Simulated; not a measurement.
# Sr2MoO4 (I4/mmm): the volume at zero pressure, part 2 of 3

Aim: the volume at which the pressure of Sr2MoO4 (I4/mmm) vanishes.

DFT r²SCAN, scalar-relativistic, plane waves, PAW.

**3. Another level, run 2**

File input.yaml:

```yaml
crystal:
  lattice:
    - [-1.9581829272, 1.9581829272, 6.5110429039]
    - [1.9581829272, -1.9581829272, 6.5110429039]
    - [1.9581829272, 1.9581829272, -6.5110429039]
  atoms:
    - { symbol: Sr, position: [0.3506904852, 0.3506904852, 0.0] }
    - { symbol: Sr, position: [0.6493095148, 0.6493095148, 0.0] }
    - { symbol: Mo, position: [0.0, 0.0, 0.0], spin: 2.0 }
    - { symbol: O, position: [0.5, 0.0, 0.5] }
    - { symbol: O, position: [0.0, 0.5, 0.5] }
    - { symbol: O, position: [0.8365255589, 0.8365255589, 0.0] }
    - { symbol: O, position: [0.1634744411, 0.1634744411, 0.0] }
basis:
  ecutwfc: 500
  ecutrho_ratio: 4
kpoints:
  mp_grid: { grid: [10, 10, 10] }
hamiltonian:
  xc: r2scan
scf:
  occupations: { method: gaussian, width: 0.05 }
output:
  forces: true
  stress: true
  eigenvalues: true
  populations: true
magnetization:
  spin_polarized: true
relax:
  f_tol: 0.02
  max_steps: 40
  cell: { stress_tol: 0.2, fix: [volume] }
```

Run with:

```
dft run input.yaml --threads 4 --pin off --max-ram 10240MiB --backend cpu --events-out ev --progress --plain --runs-dir out
```

What it wrote:

```text
Warning: RAYON_NUM_THREADS=4 ignored (pool sized by the plan → 4); use --threads N
basis.fft_grid_basis auto: the FFT boxes are laid along the combinations [[1, 0, 1], [0, 1, 1], [0, 0, 1]] of the cell's own vectors, 3.916, 3.916 and 7.075 Å long. The dense box has 30×30×54 points. Along the cell's own vectors, as sized, it would have 54×54×54, 3.24 times as many. Of the 16 symmetry operations that the crystal satisfies within crystal.symmetry.tolerance (time reversal apart; of a slab, those that keep its plane) the dense box along the cell's own vectors carries 16, and the one as laid loses 12 of those. basis.fft_grid_basis: typed keeps the cell's own vectors: state it where this run's energies or levels are differenced outside the engine with another run's, or held beside a run that keeps those vectors.
Engine: dft, aarch64-unknown-linux-gnu
Pseudopotentials: kind: paw
Pseudopotential: Sr, paw, valence charge 10, recommended cutoff 500 eV (meta_gga), Sr.paw
Pseudopotential: Mo, paw, valence charge 14, recommended cutoff 500 eV (meta_gga), Mo.paw
Pseudopotential: O, paw, valence charge 6, recommended cutoff 500 eV (meta_gga), O.paw
Functional definition: r2SCAN
  parameter k0 = 0.174
  parameter k1 = 0.065
  parameter a1 = 4.9479
  exchange = r2scan_x(k0 = k0, k1 = k1, a1 = a1)
  correlation = r2scan_c
Crystal: 7 atoms, lattice volume = 99.866 Å³
Basis set: ecut = 500 eV, 2495 PW (Γ), FFT grids on a1+a3, a2+a3, a3, exchange–correlation on 120×120×216 points (64 copies of the dense FFT grid, shifted against one another)
Bands: 37, of which v1, the nominal top of the filled ones, is band 29 counted from 1 (28 counted from 0)
Symmetry: 16 space group operations
Space group: I4/mmm (ITA 139), of the structure as read, at distance tolerance 4.6e-5 Å
Magnetic group: BNS 139.531 (UNI 1191), of the structure as read, at distance tolerance 4.6e-5 Å
k-points: 102 of 1000
Non-local potential: Sr, projectors of the file, l = 0: 3, l = 1: 2, l = 2: 2
Non-local potential: Mo, projectors of the file, l = 0: 3, l = 1: 2, l = 2: 2, l = 3: 1
Non-local potential: O, projectors of the file, l = 0: 2, l = 1: 2, l = 2: 1
PAW form: soft (Blöchl's): semilocal exchange-correlation on the pseudo side does not see the compensation charge
PAW frozen core: Sr, regenerated for the run's functional (the file was generated under x = pbe(κ = 0.804, μ = 0.2195149727645171), c = pbe(β = 0.06672455060314922))
PAW frozen core: Mo, regenerated for the run's functional (the file was generated under x = pbe(κ = 0.804, μ = 0.2195149727645171), c = pbe(β = 0.06672455060314922))
PAW frozen core: O, regenerated for the run's functional (the file was generated under x = pbe(κ = 0.804, μ = 0.2195149727645171), c = pbe(β = 0.06672455060314922))
PAW one-centre angular grid: Sr, 302 points (default); XC on 160 Gauss nodes
PAW one-centre angular grid: Mo, 590 points (default); XC on 160 Gauss nodes
PAW one-centre angular grid: O, 302 points (default); XC on 160 Gauss nodes
Initial density: superposition of atomic densities (chi_scale 0.1, normalization cell, long waves kept (reshape's long-wave potential 0.25 eV rms))
Starting moments: Σ|m| = 2 μB on 1 of 7 sites
Initial wavefunctions: pseudopotential atomic-orbital guess
Functional: x = r2scan, c = r2scan; τ floored in thin density (d = 2e-4 eV/Å³)
SCF iter   1: F=—  HF=-14362.659965 eV  |F-HF|=—  |Δ(HF+E_count)|=         —  Δρ=5.25e-2 (↑5.25e-2 ↓3.64e-2)  dr2=2.13e1  dr2_τ=2.20e-1  dr2_m=1.57e-1  M=1.378 μB ∫|m|=1.584 μB  β_m=0.96  ethr=3.10e-3  ⟨swp⟩=10.8  Hψ=42209  notcnv=0
Mixer restart at iter 1: flushing history
preconditioner: auto → Kerker (q_TF=auto, 2.492 Å⁻¹)  [metal: Δε(μ)=0.004 eV  Ē_g=14.694 eV  σ=0.050 eV  W_gap=0.04  n_scr=32 (ndim 8)  ℏωp=25.2 eV  f_vac=0.000  D(μ)=2.56/eV (n_scr^D=12)]
spin=Collinear: Kerker preconditioning applied to the charge; magnetization (m = ρ↑ − ρ↓) channel mixes plain (no charge-response kernel on spin).
SCF iter   2: F=—  HF=-14362.655865 eV  |F-HF|=—  |Δ(HF+E_count)|=   4.10e-3  Δρ=3.06e-2 (↑3.01e-2 ↓3.06e-2)  dr2=1.09e1  dr2_τ=2.88e-2  dr2_m=9.63e-3  M=1.419 μB ∫|m|=1.529 μB  β_m=0.30  ethr=3.10e-3  ⟨swp⟩=2.8  Hψ=16124  notcnv=0  defer=505  κ⁻¹=1.0e0(r=1)
SCF iter   3: F=—  HF=-14360.668015 eV  |F-HF|=—  |Δ(HF+E_count)|=    1.99e0  Δρ=2.10e-2 (↑1.77e-2 ↓2.10e-2)  dr2=1.68e0  dr2_τ=6.06e-3  dr2_m=2.13e-1  M=1.388 μB ∫|m|=1.450 μB  β_m=0.30  ethr=3.10e-3  ⟨swp⟩=4.4  Hψ=20749  notcnv=0  defer=545  κ⁻¹=4.5e-2(r=2)
SCF iter   4: F=—  HF=-14360.400068 eV  |F-HF|=—  |Δ(HF+E_count)|=   2.68e-1  Δρ=1.89e-2 (↑1.89e-2 ↓1.55e-2)  dr2=6.62e-1  dr2_τ=4.63e-3  dr2_m=1.96e-1  M=1.409 μB ∫|m|=1.460 μB  β_m=1.00  ethr=2.90e-3  ⟨swp⟩=3.5  Hψ=11673  notcnv=0  defer=516  κ⁻¹=7.3e-3(r=3)
SCF iter   5: F=—  HF=-14360.860148 eV  |F-HF|=—  |Δ(HF+E_count)|=   4.60e-1  Δρ=7.04e-3 (↑7.04e-3 ↓5.55e-3)  dr2=1.88e-1  dr2_τ=2.41e-3  dr2_m=1.47e-3  M=1.521 μB ∫|m|=1.544 μB  β_m=1.00  ethr=1.14e-3  ⟨swp⟩=3.6  Hψ=15348  notcnv=0  defer=512  κ⁻¹=1.6e-3(r=4)
SCF iter   6: F=—  HF=-14360.888369 eV  |F-HF|=—  |Δ(HF+E_count)|=         —  Δρ=3.25e-3 (↑3.05e-3 ↓3.25e-3)  dr2=5.64e-2  dr2_τ=9.01e-4  dr2_m=2.03e-3  M=1.592 μB ∫|m|=1.627 μB  β_m=1.00  ethr=3.23e-4  ⟨swp⟩=3.8  Hψ=15745  notcnv=0  defer=494
Mixer restart at iter 6: flushing history
SCF iter   7: F=—  HF=-14360.893336 eV  |F-HF|=—  |Δ(HF+E_count)|=   4.97e-3  Δρ=3.22e-3 (↑3.22e-3 ↓2.79e-3)  dr2=4.39e-2  dr2_τ=6.63e-4  dr2_m=3.97e-3  M=1.692 μB ∫|m|=1.726 μB  β_m=1.00  ethr=9.72e-5  ⟨swp⟩=1.0  Hψ=7675  notcnv=0  defer=491  κ⁻¹=1.0e0(r=1)
SCF iter   8: F=—  HF=-14360.888669 eV  |F-HF|=—  |Δ(HF+E_count)|=   4.67e-3  Δρ=1.53e-3 (↑1.53e-3 ↓1.22e-3)  dr2=3.02e-2  dr2_τ=9.46e-5  dr2_m=1.89e-4  M=1.794 μB ∫|m|=1.832 μB  β_m=1.00  ethr=7.57e-5  ⟨swp⟩=2.0  Hψ=14506  notcnv=0  defer=494  κ⁻¹=3.2e-1(r=2)
SCF iter   9: F=—  HF=-14360.867663 eV  |F-HF|=—  |Δ(HF+E_count)|=   2.10e-2  Δρ=3.17e-3 (↑3.17e-3 ↓2.73e-3)  dr2=1.34e-2  dr2_τ=9.66e-4  dr2_m=7.29e-3  M=1.820 μB ∫|m|=1.864 μB  β_m=1.00  ethr=5.20e-5  ⟨swp⟩=2.0  Hψ=14995  notcnv=0  defer=497  κ⁻¹=8.1e-2(r=3)
SCF iter  10: F=—  HF=-14360.876847 eV  |F-HF|=—  |Δ(HF+E_count)|=   9.18e-3  Δρ=1.91e-3 (↑1.91e-3 ↓1.38e-3)  dr2=9.93e-3  dr2_τ=2.21e-4  dr2_m=1.99e-3  M=1.779 μB ∫|m|=1.818 μB  β_m=1.00  ethr=2.32e-5  ⟨swp⟩=2.4  Hψ=11615  notcnv=0  defer=473  κ⁻¹=5.9e-2(r=4)
SCF iter  11: F=—  HF=-14360.884960 eV  |F-HF|=—  |Δ(HF+E_count)|=   8.11e-3  Δρ=9.03e-4 (↑9.03e-4 ↓7.29e-4)  dr2=2.06e-3  dr2_τ=5.26e-5  dr2_m=3.34e-4  M=1.689 μB ∫|m|=1.724 μB  β_m=1.00  ethr=1.71e-5  ⟨swp⟩=2.2  Hψ=14581  notcnv=0  defer=467  κ⁻¹=9.4e-3(r=5)
SCF iter  12: F=—  HF=-14360.885214 eV  |F-HF|=—  |Δ(HF+E_count)|=   2.54e-4  Δρ=1.34e-3 (↑1.34e-3 ↓1.02e-3)  dr2=4.57e-4  dr2_τ=1.12e-4  dr2_m=1.15e-3  M=1.586 μB ∫|m|=1.625 μB  β_m=1.00  ethr=3.55e-6  ⟨swp⟩=2.0  Hψ=14265  notcnv=0  defer=465  κ⁻¹=3.4e-3(r=6)
SCF iter  13: F=—  HF=-14360.878962 eV  |F-HF|=—  |Δ(HF+E_count)|=   6.25e-3  Δρ=4.80e-4 (↑3.85e-4 ↓4.80e-4)  dr2=2.27e-4  dr2_τ=1.29e-5  dr2_m=7.58e-5  M=1.576 μB ∫|m|=1.614 μB  β_m=1.00  ethr=7.89e-7  ⟨swp⟩=2.5  Hψ=14461  notcnv=0  defer=466  κ⁻¹=2.2e-3(r=7)
SCF iter  14: F=—  HF=-14360.877156 eV  |F-HF|=—  |Δ(HF+E_count)|=   1.81e-3  Δρ=6.60e-4 (↑5.83e-4 ↓6.60e-4)  dr2=1.01e-4  dr2_τ=3.91e-5  dr2_m=3.13e-4  M=1.577 μB ∫|m|=1.615 μB  β_m=1.00  ethr=3.91e-7  ⟨swp⟩=2.0  Hψ=12821  notcnv=0  defer=465  κ⁻¹=6.0e-4(r=8)
SCF iter  15: F=—  HF=-14360.877895 eV  |F-HF|=—  |Δ(HF+E_count)|=   7.40e-4  Δρ=2.32e-4 (↑2.32e-4 ↓1.81e-4)  dr2=1.71e-5  dr2_τ=3.79e-6  dr2_m=3.58e-5  M=1.586 μB ∫|m|=1.626 μB  β_m=1.00  ethr=1.73e-7  ⟨swp⟩=2.0  Hψ=13381  notcnv=0  defer=465  κ⁻¹=1.4e-4(r=8)
SCF iter  16: F=—  HF=-14360.878205 eV  |F-HF|=—  |Δ(HF+E_count)|=   3.10e-4  Δρ=3.52e-4 (↑3.52e-4 ↓2.70e-4)  dr2=8.51e-6  dr2_τ=7.64e-6  dr2_m=8.51e-5  M=1.603 μB ∫|m|=1.642 μB  β_m=1.00  ethr=2.95e-8  ⟨swp⟩=2.2  Hψ=13325  notcnv=0  defer=465  κ⁻¹=1.4e-4(r=8)
SCF iter  17: F=—  HF=-14360.878111 eV  |F-HF|=—  |Δ(HF+E_count)|=   9.44e-5  Δρ=4.88e-4 (↑4.88e-4 ↓4.37e-4)  dr2=7.63e-6  dr2_τ=1.87e-5  dr2_m=1.92e-4  M=1.625 μB ∫|m|=1.663 μB  β_m=1.00  ethr=1.47e-8  ⟨swp⟩=3.0  Hψ=17942  notcnv=0  defer=465  κ⁻¹=3.3e-5(r=8)
SCF iter  18: F=—  HF=-14360.878175 eV  |F-HF|=—  |Δ(HF+E_count)|=   6.45e-5  Δρ=5.64e-4 (↑5.64e-4 ↓5.13e-4)  dr2=8.80e-6  dr2_τ=2.55e-5  dr2_m=2.62e-4  M=1.631 μB ∫|m|=1.669 μB  β_m=1.00  ethr=1.32e-8  ⟨swp⟩=2.0  Hψ=12356  notcnv=0  defer=465  κ⁻¹=9.0e-3(r=7)
SCF iter  19: F=—  HF=-14360.879563 eV  |F-HF|=—  |Δ(HF+E_count)|=   1.39e-3  Δρ=8.57e-4 (↑8.57e-4 ↓8.26e-4)  dr2=3.37e-5  dr2_τ=5.98e-5  dr2_m=6.38e-4  M=1.699 μB ∫|m|=1.735 μB  β_m=1.00  ethr=1.32e-8  ⟨swp⟩=3.7  Hψ=19360  notcnv=0  defer=464  κ⁻¹=1.1e-2(r=7)
SCF iter  20: F=—  HF=-14360.879504 eV  |F-HF|=—  |Δ(HF+E_count)|=   5.93e-5  Δρ=4.78e-4 (↑4.78e-4 ↓3.99e-4)  dr2=7.25e-5  dr2_τ=2.10e-5  dr2_m=1.65e-4  M=1.711 μB ∫|m|=1.749 μB  β_m=1.00  ethr=1.32e-8  ⟨swp⟩=4.0  Hψ=20539  notcnv=0  defer=463
Mixer restart at iter 20: flushing history
SCF iter  21: F=—  HF=-14360.879715 eV  |F-HF|=—  |Δ(HF+E_count)|=   2.11e-4  Δρ=1.58e-4 (↑1.58e-4 ↓1.53e-4)  dr2=2.80e-5  dr2_τ=2.22e-6  dr2_m=1.97e-5  M=1.705 μB ∫|m|=1.743 μB  β_m=1.00  ethr=1.32e-8  ⟨swp⟩=3.0  Hψ=18368  notcnv=0  defer=463  κ⁻¹=1.0e0(r=1)
SCF iter  22: F=—  HF=-14360.879695 eV  |F-HF|=—  |Δ(HF+E_count)|=   2.00e-5  Δρ=4.36e-5 (↑4.36e-5 ↓3.98e-5)  dr2=1.50e-5  dr2_τ=8.14e-8  dr2_m=1.64e-7  M=1.703 μB ∫|m|=1.740 μB  β_m=1.00  ethr=1.32e-8  ⟨swp⟩=2.1  Hψ=13445  notcnv=0  defer=463  κ⁻¹=4.2e-2(r=2)
SCF iter  23: F=—  HF=-14360.879676 eV  |F-HF|=—  |Δ(HF+E_count)|=   1.92e-5  Δρ=2.86e-5 (↑2.86e-5 ↓2.71e-5)  dr2=1.02e-5  dr2_τ=3.01e-8  dr2_m=6.04e-8  M=1.703 μB ∫|m|=1.741 μB  β_m=1.00  ethr=1.32e-8  ⟨swp⟩=1.4  Hψ=7644  notcnv=0  defer=463  κ⁻¹=3.7e-3(r=3)
SCF iter  24: F=—  HF=-14360.879680 eV  |F-HF|=—  |Δ(HF+E_count)|=   3.56e-6  Δρ=3.21e-5 (↑2.40e-5 ↓3.21e-5)  dr2=2.89e-6  dr2_τ=4.69e-8  dr2_m=3.32e-7  M=1.704 μB ∫|m|=1.742 μB  β_m=1.00  ethr=1.32e-8  ⟨swp⟩=2.0  Hψ=13486  notcnv=0  defer=463  κ⁻¹=8.1e-4(r=4)
SCF iter  25: F=—  HF=-14360.879678 eV  |F-HF|=—  |Δ(HF+E_count)|=   1.71e-6  Δρ=2.24e-5 (↑1.98e-5 ↓2.24e-5)  dr2=1.85e-6  dr2_τ=1.30e-8  dr2_m=5.89e-9  M=1.705 μB ∫|m|=1.742 μB  β_m=1.00  ethr=4.99e-9  ⟨swp⟩=2.0  Hψ=10434  notcnv=0  defer=463  κ⁻¹=7.5e-4(r=5)
SCF iter  26: F=—  HF=-14360.879669 eV  |F-HF|=—  |Δ(HF+E_count)|=   9.36e-6  Δρ=1.01e-5 (↑8.13e-6 ↓1.01e-5)  dr2=2.25e-7  dr2_τ=6.25e-9  dr2_m=2.21e-8  M=1.704 μB ∫|m|=1.742 μB  β_m=1.00  ethr=3.19e-9  ⟨swp⟩=2.1  Hψ=12933  notcnv=0  defer=463  κ⁻¹=1.2e-4(r=6)
SCF iter  27: F=—  HF=-14360.879668 eV  |F-HF|=—  |Δ(HF+E_count)|=   2.89e-7  Δρ=5.53e-6 (↑4.89e-6 ↓5.53e-6)  dr2=7.81e-8  dr2_τ=1.74e-9  dr2_m=8.02e-10  M=1.704 μB ∫|m|=1.741 μB  β_m=1.00  ethr=3.88e-10  ⟨swp⟩=2.0  Hψ=12346  notcnv=0  defer=463  κ⁻¹=4.9e-5(r=7)
SCF iter  28: F=-14360.879668 eV  HF=-14360.879668 eV  |F-HF|=4.01e-9  |Δ(HF+E_count)|=   5.64e-8  Δρ=4.53e-6 (↑3.73e-6 ↓4.53e-6)  dr2=5.00e-8  dr2_τ=6.99e-10  dr2_m=7.33e-10  M=1.704 μB ∫|m|=1.741 μB  ethr=1.35e-10  ⟨swp⟩=13.2  Hψ=35248  notcnv=0
at 2 of the mixer's solves, the last at iteration 19, it left a direction of its history that read negative out of its fit and stepped the other way along it
SCF 1 converged in 28 iterations: F = -14360.879668 eV  dr2 = 5.00e-8
relax step   1: F+E_penalty+E_count = -14360.87966834 eV  Δ(F+E_penalty+E_count) = +0.000e0 eV  max|allowed force component| = 4.388e-1 eV/Å  Δτ_max = 0.0000 Å  P = -0.912 GPa  Ω = 99.866 Å³  fix = [volume]  reactions: volume -0.912 GPa  (28 SCF iters, dr2 threshold 1.00e-7 eV, accepted)
[... from here on, the SCF cycles and remarks between the steps are left out ...]
relax step   2: F+E_penalty+E_count = -14360.90230295 eV  Δ(F+E_penalty+E_count) = -2.263e-2 eV  max|allowed force component| = 4.716e-1 eV/Å  Δτ_max = 0.0625 Å  P = -1.071 GPa  Ω = 99.866 Å³  fix = [volume]  reactions: volume -1.071 GPa  (17 SCF iters, dr2 threshold 7.00e-7 eV, accepted)
relax step   3: F+E_penalty+E_count = -14360.89070534 eV  Δ(F+E_penalty+E_count) = +1.160e-2 eV  max|allowed force component| = 8.027e-1 eV/Å  Δτ_max = 0.0534 Å  P = -0.020 GPa  Ω = 99.866 Å³  energy of the carried Pulay correction = +1.310e-17 eV  fix = [volume]  (13 SCF iters, dr2 threshold 7.00e-7 eV, rejected (line search))
relax step   4: F+E_penalty+E_count = -14360.92483488 eV  Δ(F+E_penalty+E_count) = -2.253e-2 eV  max|allowed force component| = 1.046e-1 eV/Å  Δτ_max = 0.0262 Å  P = -0.771 GPa  Ω = 99.866 Å³  energy of the carried Pulay correction = +1.310e-17 eV  fix = [volume]  reactions: volume -0.771 GPa  (16 SCF iters, accepted)
relax step   5: F+E_penalty+E_count = -14360.92569711 eV  Δ(F+E_penalty+E_count) = -8.622e-4 eV  max|allowed force component| = 5.558e-2 eV/Å  Δτ_max = 0.0035 Å  P = -0.817 GPa  Ω = 99.866 Å³  fix = [volume]  reactions: volume -0.817 GPa  (9 SCF iters, dr2 threshold 6.84e-7 eV, accepted)
relax step   6: F+E_penalty+E_count = -14360.92598601 eV  Δ(F+E_penalty+E_count) = -2.889e-4 eV  max|allowed force component| = 2.863e-3 eV/Å  Δτ_max = 0.0037 Å  P = -0.827 GPa  Ω = 99.866 Å³  energy of the carried Pulay correction = +2.619e-17 eV  fix = [volume]  reactions: volume -0.827 GPa  (10 SCF iters, dr2 threshold 1.93e-7 eV, accepted)
relax step   7: F+E_penalty+E_count = -14360.92591828 eV  Δ(F+E_penalty+E_count) = +6.773e-5 eV  max|allowed force component| = 2.594e-3 eV/Å  Δτ_max = 0.0000 Å  P = -0.827 GPa  Ω = 99.866 Å³  fix = [volume]  reactions: volume -0.827 GPa  stress off target by 4.11e-3 GPa on what of the cell is left free  SCF on the basis re-selected at this cell (its energy is not comparable with the rows above)  (11 SCF iters)
basis re-selected at this cell: Δ(F+E_penalty+E_count) = +6.773e-5 eV, ΔP = +0.001 GPa vs the last step (what re-selecting the basis moved, of the pressure what is left beyond the Pulay correction that the steps carried, after the strain that the cell walked since its last selection, with what the two solves' SCF thresholds leave and, on support functions, any second-order correction that the steps lacked; it is no measure of the basis error at this ecutwfc). This SCF's stress stands 4.11e-3 GPa from its target on what of the cell is left free (relax.cell.stress_tol is 2.00e-1 GPa) and its largest allowed force component is 2.59e-3 eV/Å (relax.f_tol is 2.00e-2 eV/Å): within both
SCF converged after 11 iterations
Stability not checked: this state was not tested for a lower state beside it, because the mixer in use, unlike msr1, does not test its closes by its own steps (another_mixer; see scf.mixing.algorithm and scf.lower_state_search)
Magnetization: 1.6963 μB (29.8482 up, 28.1518 down)
Absolute magnetization: 1.7396 μB (∫|ρ↑−ρ↓|, with the PAW one-centre terms)
Spin contamination: 0.0120 ħ² per cell (⟨S²⟩ above its minimum at these occupations)
Per-site moments (μB) at R_I (Å): [(0.00368417814772565, 1.0048608342650054), (0.003684178147725711, 1.0048608342650052), (0.8549382408448533, 0.8152581812353011), (0.01809498550947524, 0.8152581812353011), (0.018094985509475074, 0.8152581812353011), (0.06952507828267672, 0.8561920205160336), (0.0695250782826768, 0.8561920205160344)]
Free energy (F): -14360.925918 eV
Harris-Foulkes:  -14360.925918 eV  (|F-HF|=1.15e-10)
Internal energy: -14360.924844 eV  (E = F + TS)
E sigma→0 (E₀):  -14360.925381 eV
Entropy (-TS):   -0.001075 eV (-0.154 meV/atom)
Fermi energy:    12.040748 eV
--- Per-component energies (eV) ---
  E_band       = -313.944425
  E_kinetic    = 1639.953555
  E_local      = -4065.159720  (includes V_loc(G=0)·N_el)
  E_nonlocal   = 733.857535
  E_hartree    = 1363.754241
  E_xc         = -802.909878
  E_vxc        = -1038.879791  (∫ρ·V_xc dr)
  E_paw        = -9287.584863  (= ΣΔE_a)
  E_vpaw       = -374.151436  (= ΣTr[D̂ρ^β])
  E_aug_tail   = 0.004073  (compensation charges beyond the density's cutoff)
  E_vtau       = 62.923338  (kinetic-family band-sum trace: ∫τ·v_τ [+ j·A + Jᵃ·Aᵃ] dr)
  E_ewald      = -3942.198746
  E_core_change = -0.641040  (= ΣΔE_core)
  E_smearing   = -0.001075  (= −TS)
  E_closure    = -0.000000  (closes the sum)
  Σ components = -14360.925918   (vs F -14360.925918, Δ=0.00e0)
--- Forces (eV/Å), atoms counted from 1 ---
  atom   1  Sr     0.00000000     0.00000000    -0.00259370
  atom   2  Sr     0.00000000     0.00000000     0.00259370
  atom   3  Mo    -0.00000000     0.00000000    -0.00000000
  atom   4  O      0.00000000     0.00000000     0.00000000
  atom   5  O      0.00000000     0.00000000    -0.00000000
  atom   6  O      0.00000000    -0.00000000     0.00056747
  atom   7  O      0.00000000    -0.00000000    -0.00056747
  max |Σ_I F_I| component: 3.90e-18 eV/Å
--- Stress (GPa, compression-positive) ---
       -0.824567      -0.000000       0.000000
       -0.000000      -0.824567       0.000000
        0.000000       0.000000      -0.830738
  P = ⅓ Tr σ = -0.8266 GPa (-8.266 kbar)
--- Band table (eV; the first three rows and the last of 204) ---
  k-point 0 ↑: bands = ["-53.0419", "-26.5488", "-26.5488", "-26.4774", "-24.6657", "-24.5953", "-9.9444", "-9.2979", "-8.0004", "-7.5472", "-6.0612", "-6.0612", "-5.9698", "-5.9698", "-5.6373", "-5.6217", "5.9674", "5.9674", "6.0431", "6.1335", "6.7541", "7.2585", "7.2585", "7.5431", "7.5431", "8.5256", "8.5256", "8.6077", "9.6284", "10.6961", "10.6961", "13.8724", "13.9120", "14.6362", "15.1837", "15.5610", "16.4708"]
[... 3 lines left out ...]
--- Relaxed structure (6 steps of the walk, 5 accepted, 1 SCFs on fresh bases) ---
  F+E_penalty+E_count = -14360.92591828 eV   max|allowed force component| = 2.594e-3 eV/Å   (the final SCF, on the basis selected at the relaxed cell)
  cell:  # Å, volume = 99.8659 Å³
    - [-1.976383469661336, 1.976383469661336, 6.391674512280413]
    - [1.976383469661336, -1.976383469661336, 6.391674512280413]
    - [1.976383469661336, 1.976383469661336, -6.391674512280413]
  atoms:
    - { symbol: Sr, position: [0.35293124482867433, 0.35293124482867433, 9.725931385421604e-35] }
    - { symbol: Sr, position: [0.6470687551713259, 0.6470687551713259, -4.492504262333132e-35] }
    - { symbol: Mo, position: [4.043994883394489e-20, 4.043994883394523e-20, 7.601494645846191e-35] }
    - { symbol: O, position: [0.5, 4.0439948833945233e-20, 0.5] }
    - { symbol: O, position: [4.0439948833945137e-20, 0.5, 0.5] }
    - { symbol: O, position: [0.8376312016948847, 0.8376312016948847, -3.1865313035274494e-34] }
    - { symbol: O, position: [0.16236879830511539, 0.16236879830511539, -4.046943589199389e-34] }
--- Löwdin populations: 7 sites ---
  site symbol       q [e]    m [muB]
     0     Sr      8.2753     0.0093
     1     Sr      8.2753     0.0093
     2     Mo     12.7911     1.4184
     3      O      6.8673     0.0185
     4      O      6.8673     0.0185
     5      O      7.1410     0.0827
     6      O      7.1410     0.0827
  spilling = 0.011064 (of n_electrons = 58.000000)
```


Step by step:

```
step  energy from step 1 (meV/atom)  largest force component (eV/Å)  pressure (GPa)  volume (Å³/atom)
   1                            0.0                           0.439           -0.91            14.267
   2                           -3.2                           0.472           -1.07            14.267
   3                           -1.6                           0.803           -0.02            14.267
   4                           -6.5                           0.105           -0.77            14.267
   5                           -6.6                           0.056           -0.82            14.267
   6                           -6.6                           0.003           -0.83            14.267
   7                           -6.6                           0.003           -0.83            14.267
```

Step 1 is the start. Step 3 was tried and not accepted. Step 7 repeats the geometry before it on a plane-wave basis chosen anew for the final cell, which leaves the energy as it was.

This gives: volume 14.267 Å³/atom, pressure -0.83 GPa, metallic, moments in the atoms' spheres Mo 0.85; O 0.07 μB.

(Part 2 of 3 ends here.)

Wall-clock times with 7 atoms in the input: PBE cell relaxation, 94 s; r2SCAN fixed-volume relaxation (2 runs), 6.4 to 9.3 min each. They ran on 4 threads of Arm Neoverse N1. Each time covers all that its run computed. The hosts were shared, so the times are rough. The program was a development build.
